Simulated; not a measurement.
# CH₆N₂Si: single points with varied inputs

How do the results and run time of CH₆N₂Si respond when the settings are drawn wide?

Computed with an electronic-structure code, Gaussian basis. Level: the settings change from run to run.

### Step 1. The relaxed structure

An earlier PBE0-D4 in a triple-zeta def2 set relaxation fixed the geometry.

SMILES `N[SiH]1CN1`, 10 atoms, charge 0, spin multiplicity 1.

Atoms are counted from 1 here; the program's logs count them from 0.

Bond lengths: N1–Si2 1.694 Å, N1–H5 1.005 Å, N1–H6 1.005 Å, Si2–C3 1.828 Å, Si2–N4 1.692 Å, Si2–H7 1.481 Å, C3–N4 1.509 Å, C3–H8 1.091 Å, C3–H9 1.089 Å, N4–H10 1.006 Å. Angles: Si2–N1–H5 122.9°, Si2–N1–H6 121.9°, H5–N1–H6 113.3°, N1–Si2–C3 129.3°, N1–Si2–N4 118.3°, N1–Si2–H7 107.5°, C3–Si2–N4 50.6°, C3–Si2–H7 118.4°, N4–Si2–H7 123.1°, Si2–C3–N4 60.0°, Si2–C3–H8 118.3°, Si2–C3–H9 125.2°, N4–C3–H8 116.5°, N4–C3–H9 113.8°, H8–C3–H9 112.1°, Si2–N4–C3 69.4°, Si2–N4–H10 134.4°, C3–N4–H10 119.3°.

### Step 2. revPBE/def2-mTZVP

This run has charge +1, multiplicity 2, atoms shaken by 0.03 Å.

Contents of in.yaml:

```yaml
crystal:
  periodic: [false, false, false]
  atoms:
    - {symbol: N, position_ang: [-1.672805, 0.800760, -0.063991]}
    - {symbol: Si, position_ang: [0.002081, 0.542727, 0.194769]}
    - {symbol: C, position_ang: [0.906397, -1.088434, 0.266293]}
    - {symbol: N, position_ang: [0.819393, -0.294616, -0.981845]}
    - {symbol: H, position_ang: [-2.223446, 0.118132, -0.551680]}
    - {symbol: H, position_ang: [-2.131205, 1.403211, 0.541559]}
    - {symbol: H, position_ang: [0.476478, 1.623794, 1.024087]}
    - {symbol: H, position_ang: [1.864804, -1.105713, 0.820959]}
    - {symbol: H, position_ang: [0.420099, -2.050290, 0.191190]}
    - {symbol: H, position_ang: [1.751464, -0.045701, -1.486997]}
basis:
  gaussian: {orbitals: def2-mTZVP}
total_charge: 1
magnetization: {spin_polarized: true, initial_magnetization: 1}
hamiltonian: {xc: {name: revPBE}}
```

Command:

```
> dft run in.yaml --threads 2 --pin off --events-out ev --progress --plain --max-ram 4352MiB
```

Standard output:

```text
Functional definition: revPBE
  name "revPBE"
  cite "Zhang & Yang, Phys. Rev. Lett. 80, 890 (1998) doi:10.1103/PhysRevLett.80.890"
  cite "Perdew, Burke & Ernzerhof, Phys. Rev. Lett. 77, 3865 (1996) doi:10.1103/PhysRevLett.77.3865"
  parameter kappa = 1.245
  parameter beta = 0.06672455060314922
  exchange = pbe_x(kappa = kappa, mu = beta*pi^2/3)
  correlation = pbe_c(beta = beta)
938 factors; their error is unknown
mean field evaluation 1: about -11949.9272 eV, gradient 8.8e1 eV
mean field evaluation 2: about -11828.0469 eV, gradient 1.6e2 eV
mean field evaluation 4: about -11975.0696 eV, gradient 3.9e1 eV
mean field evaluation 8: about -11982.2284 eV, gradient 4.8e-1 eV
mean field evaluation 16: about -11982.1988 eV, gradient 1.3e-3 eV
mean field -11982.19877479 eV, -440.3376831475 hartree, gradient 2.2e-5 eV, S^2 0.753895; 1 other end points of the search recorded, 0 dependent functions left out
reference -11982.19882278 eV, -440.3376849111 hartree; 20, 19 occupied and 77, 78 virtual orbitals, 938 factors
Total energy: -11982.19882278 eV, -440.3376849111 hartree
```

Wall time 1.4 s (2 threads of Intel Xeon 6975P-C, shared host).

⟨S²⟩ 0.754.

### Step 3. wB97X-V/STO-3G

Contents of in.yaml:

```yaml
crystal:
  periodic: [false, false, false]
  atoms:
    - {symbol: N, position_ang: [-1.675363, 0.788321, -0.016028]}
    - {symbol: Si, position_ang: [-0.023523, 0.504583, 0.232998]}
    - {symbol: C, position_ang: [0.885619, -1.081280, 0.268468]}
    - {symbol: N, position_ang: [0.854675, -0.258378, -0.996308]}
    - {symbol: H, position_ang: [-2.258871, 0.174324, -0.557739]}
    - {symbol: H, position_ang: [-2.196768, 1.425740, 0.559980]}
    - {symbol: H, position_ang: [0.508677, 1.639873, 1.020283]}
    - {symbol: H, position_ang: [1.837464, -1.120785, 0.801175]}
    - {symbol: H, position_ang: [0.433686, -2.066255, 0.163600]}
    - {symbol: H, position_ang: [1.717703, -0.057242, -1.473531]}
basis:
  gaussian: {orbitals: STO-3G}
hamiltonian: {xc: {name: wB97X-V}}
output: {forces: true}
```

Same command.

Standard output, shortened:

```text
Functional definition: wB97X-V
  name "wB97X-V"
  cite "Mardirossian & Head-Gordon, Phys. Chem. Chem. Phys. 16, 9904 (2014) doi:10.1039/C3CP54374A"
  cite "Becke, J. Chem. Phys. 107, 8554 (1997) doi:10.1063/1.475007"
  cite "Vydrov & Van Voorhis, J. Chem. Phys. 133, 244103 (2010) doi:10.1063/1.3521275"
[...]
      + integral(e_c_pw_opposite_spin*poly(b97_u_opposite, cos0, cos1)) + vv10(b, c)
387 factors; integrals over basis functions are off by at most 3.1e-5 eV
165 factors; integrals over basis functions are off by at most 1.5e-6 eV
[...]
mean field -11845.23707597 eV, -435.3044335518 hartree, gradient 5.1e-5 eV, S^2 0.000000; 0 other end points of the search recorded, 0 dependent functions left out
[...]
reference -11845.23707479 eV, -435.3044335086 hartree; 20, 20 occupied and 10, 10 virtual orbitals, 387 factors
Total energy: -11845.23707479 eV, -435.3044335086 hartree
Atom 0 at    -1.675363     0.788321    -0.016028 Å, force     1.078637    -0.110895    -0.182211 eV/Å
Atom 1 at    -0.023523     0.504583     0.232998 Å, force     0.601111     1.091561     1.167178 eV/Å
Atom 2 at     0.885619    -1.081280     0.268468 Å, force    -0.231960     0.617962    -0.089354 eV/Å
Atom 3 at     0.854675    -0.258378    -0.996308 Å, force    -1.479066    -0.796326    -0.180708 eV/Å
Atom 4 at    -2.258871     0.174324    -0.557739 Å, force    -0.759359    -0.724213    -0.626655 eV/Å
Atom 5 at    -2.196768     1.425740     0.559980 Å, force    -0.685402     0.760600     0.696370 eV/Å
Atom 6 at     0.508677     1.639873     1.020283 Å, force    -0.321087    -0.761242    -0.447220 eV/Å
Atom 7 at     1.837464    -1.120785     0.801175 Å, force     0.289374    -0.143957     0.220336 eV/Å
Atom 8 at     0.433686    -2.066255     0.163600 Å, force    -0.135650    -0.434598     0.089630 eV/Å
Atom 9 at     1.717703    -0.057242    -1.473531 Å, force     1.643401     0.501107    -0.647367 eV/Å
Dipole moment:    -0.117898     0.226880     0.248483 e Å
```

Wall time 1.6 s (2 threads of Intel Xeon 6975P-C, shared host).

Largest force 1.836 eV/Å, dipole 1.71 D.

### Step 4. CCSD/cc-pVTZ-DK

This run has unrestricted orbitals, atoms shaken by 0.03 Å, finite nuclei.

Contents of in.yaml:

```yaml
crystal:
  periodic: [false, false, false]
  atoms:
    - {symbol: N, position_ang: [-1.731635, 0.841922, -0.074306]}
    - {symbol: Si, position_ang: [-0.003483, 0.547061, 0.219747]}
    - {symbol: C, position_ang: [0.916884, -1.048754, 0.228847]}
    - {symbol: N, position_ang: [0.838656, -0.283890, -0.997496]}
    - {symbol: H, position_ang: [-2.236993, 0.181344, -0.557780]}
    - {symbol: H, position_ang: [-2.216826, 1.396192, 0.545897]}
    - {symbol: H, position_ang: [0.483139, 1.676492, 1.025663]}
    - {symbol: H, position_ang: [1.884926, -1.162610, 0.814897]}
    - {symbol: H, position_ang: [0.423592, -2.033914, 0.257995]}
    - {symbol: H, position_ang: [1.767782, 0.003054, -1.434576]}
basis:
  gaussian: {orbitals: cc-pVTZ-DK, nuclear_model: gaussian}
magnetization: {spin_polarized: true, initial_magnetization: 0}
hamiltonian: {xc: {name: HF}}
correlation: {method: ccsd}
```

Same command.

Standard output, shortened:

```text
Functional definition: HF
  name "HF"
  cite "Fock, Z. Phys. 61, 126 (1930) doi:10.1007/BF01340294"
  parent pbe
[...]
1189 factors; integrals over basis functions are off by at most 9.4e-4 eV
[...]
mean field -11970.65421072 eV, -439.9134282432 hartree, gradient 3.4e-6 eV, S^2 0.000000; 0 other end points of the search recorded, 0 dependent functions left out
8 core orbitals not correlated: weight in the atoms' cores, before any rotation towards them, 1.000 or more for the frozen orbitals, at most 0.000 for the correlated occupied ones
reference -11970.65421072 eV, -439.9134282432 hartree; 12, 12 occupied and 188, 188 virtual orbitals, 1189 factors
second order -19.48252909 eV of doubles, -0.00000000 eV of singles
cycle   1  -19.77529751 eV  change   -2.9e-1 eV  update   9.0e-2
[...]
cycle   9  -20.33123437 eV  change   -5.6e-6 eV  update   2.4e-5
Total energy: -11990.98544510 eV, -440.6605873254 hartree
Relativity: scalar
```

Wall time 2.5 min (2 threads of Intel Xeon 6975P-C, shared host); peak memory 2.8 GiB.

⟨S²⟩ 0.000, T1 0.011.

### Step 5. BHLYP/aug-pcseg-2

Set apart from the defaults: D3(BJ) dispersion.

Contents of in.yaml:

```yaml
crystal:
  periodic: [false, false, false]
  atoms:
    - {symbol: N, position_ang: [-1.675363, 0.788321, -0.016028]}
    - {symbol: Si, position_ang: [-0.023523, 0.504583, 0.232998]}
    - {symbol: C, position_ang: [0.885619, -1.081280, 0.268468]}
    - {symbol: N, position_ang: [0.854675, -0.258378, -0.996308]}
    - {symbol: H, position_ang: [-2.258871, 0.174324, -0.557739]}
    - {symbol: H, position_ang: [-2.196768, 1.425740, 0.559980]}
    - {symbol: H, position_ang: [0.508677, 1.639873, 1.020283]}
    - {symbol: H, position_ang: [1.837464, -1.120785, 0.801175]}
    - {symbol: H, position_ang: [0.433686, -2.066255, 0.163600]}
    - {symbol: H, position_ang: [1.717703, -0.057242, -1.473531]}
basis:
  gaussian: {orbitals: aug-pcseg-2}
hamiltonian: {xc: {name: BHLYP}, dispersion: d3bj}
output: {forces: true}
```

Launched as before.

Standard output, shortened:

```text
Functional definition: BHLYP
  name "BHLYP"
  cite "Becke, J. Chem. Phys. 98, 1372 (1993) doi:10.1063/1.464304"
  cite "Becke, Phys. Rev. A 38, 3098 (1988) doi:10.1103/PhysRevA.38.3098"
  cite "Lee, Yang & Parr, Phys. Rev. B 37, 785 (1988) doi:10.1103/PhysRevB.37.785"
[...]
1381 factors; their error is unknown
[...]
mean field -11992.02483673 eV, -440.6987842636 hartree, gradient 9.0e-6 eV, S^2 0.000000; 0 other end points of the search recorded, 0 dependent functions left out
[...]
reference -11992.02504815 eV, -440.6987920328 hartree; 20, 20 occupied and 306, 306 virtual orbitals, 1381 factors
Total energy: -11992.28599992 eV, -440.7083818336 hartree
Atom 0 at    -1.675363     0.788321    -0.016028 Å, force    -0.150620    -0.069094     0.077947 eV/Å
Atom 1 at    -0.023523     0.504583     0.232998 Å, force     0.102607    -0.029906    -0.103947 eV/Å
Atom 2 at     0.885619    -1.081280     0.268468 Å, force    -0.016694    -0.160551     0.157703 eV/Å
Atom 3 at     0.854675    -0.258378    -0.996308 Å, force     0.267890     0.231708     0.053333 eV/Å
Atom 4 at    -2.258871     0.174324    -0.557739 Å, force     0.223205     0.259030     0.218282 eV/Å
Atom 5 at    -2.196768     1.425740     0.559980 Å, force     0.190182    -0.260260    -0.247484 eV/Å
Atom 6 at     0.508677     1.639873     1.020283 Å, force    -0.096693    -0.218724    -0.168215 eV/Å
Atom 7 at     1.837464    -1.120785     0.801175 Å, force    -0.306186     0.009943    -0.212039 eV/Å
Atom 8 at     0.433686    -2.066255     0.163600 Å, force     0.171007     0.334332     0.023502 eV/Å
Atom 9 at     1.717703    -0.057242    -1.473531 Å, force    -0.384699    -0.096478     0.200919 eV/Å
Dipole moment:    -0.159136     0.153740     0.157146 e Å
```

Run time: 7 s. Hardware: 2 threads of Intel Xeon 6975P-C, shared host; peak memory 1.1 GiB.

Largest force 0.445 eV/Å, dipole 1.30 D.

### Step 6. wB97X-V/def2-mTZVPP

Options: atoms shaken by 0.08 Å, a grid of angular degree 11.

Contents of in.yaml:

```yaml
crystal:
  periodic: [false, false, false]
  atoms:
    - {symbol: N, position_ang: [-1.748672, 0.829066, -0.135637]}
    - {symbol: Si, position_ang: [-0.182920, 0.462230, 0.112792]}
    - {symbol: C, position_ang: [0.914815, -1.071779, 0.278015]}
    - {symbol: N, position_ang: [0.718681, -0.162867, -1.119826]}
    - {symbol: H, position_ang: [-2.194639, 0.250657, -0.556098]}
    - {symbol: H, position_ang: [-2.301001, 1.423182, 0.493589]}
    - {symbol: H, position_ang: [0.317646, 1.602905, 1.007948]}
    - {symbol: H, position_ang: [1.963861, -1.018944, 0.649758]}
    - {symbol: H, position_ang: [0.507310, -1.999421, 0.108715]}
    - {symbol: H, position_ang: [1.586260, 0.138047, -1.631202]}
basis:
  gaussian: {orbitals: def2-mTZVPP, final_grid: {core_spheres: 5, valence_spheres: 4, degree: 11}}
hamiltonian: {xc: {name: wB97X-V}}
output: {forces: true}
```

The command is unchanged.

Standard output, shortened:

```text
Functional definition: wB97X-V
  name "wB97X-V"
  cite "Mardirossian & Head-Gordon, Phys. Chem. Chem. Phys. 16, 9904 (2014) doi:10.1039/C3CP54374A"
  cite "Becke, J. Chem. Phys. 107, 8554 (1997) doi:10.1063/1.475007"
  cite "Vydrov & Van Voorhis, J. Chem. Phys. 133, 244103 (2010) doi:10.1063/1.3521275"
[...]
      + integral(e_c_pw_opposite_spin*poly(b97_u_opposite, cos0, cos1)) + vv10(b, c)
1084 factors; their error is unknown
317 factors; integrals over basis functions are off by at most 4.1e-6 eV
[...]
mean field -11989.77320907 eV, -440.6160384730 hartree, gradient 4.9e-5 eV, S^2 0.000000; 0 other end points of the search recorded, 0 dependent functions left out
[...]
reference -11989.77320734 eV, -440.6160384094 hartree; 20, 20 occupied and 104, 104 virtual orbitals, 1084 factors
Total energy: -11989.77320734 eV, -440.6160384094 hartree
Atom 0 at    -1.748672     0.829066    -0.135637 Å, force     4.204422     9.139169     6.625880 eV/Å
Atom 1 at    -0.182920     0.462230     0.112792 Å, force     3.632131     1.062420     2.577431 eV/Å
Atom 2 at     0.914815    -1.071779     0.278015 Å, force     0.402996     3.949701    -1.356922 eV/Å
Atom 3 at     0.718681    -0.162867    -1.119826 Å, force     2.213939    -1.264054    -0.555200 eV/Å
Atom 4 at    -2.194639     0.250657    -0.556098 Å, force    -7.805200    -8.853108    -6.829715 eV/Å
Atom 5 at    -2.301001     1.423182     0.493589 Å, force     0.568493    -0.542794    -0.519270 eV/Å
Atom 6 at     0.317646     1.602905     1.007948 Å, force    -0.168381    -0.528601    -0.480763 eV/Å
Atom 7 at     1.963861    -1.018944     0.649758 Å, force    -1.000307    -0.077009    -0.019284 eV/Å
Atom 8 at     0.507310    -1.999421     0.108715 Å, force    -0.565815    -2.400533    -0.417418 eV/Å
Atom 9 at     1.586260     0.138047    -1.631202 Å, force    -1.482277    -0.485191     0.975262 eV/Å
Dipole moment:    -0.229953     0.063600     0.108005 e Å
```

Wall time 2 s (2 threads of Intel Xeon 6975P-C, shared host); peak memory 0.28 GiB.

Largest force 13.636 eV/Å, dipole 1.26 D.

(Part 1 of 2 ends here.)
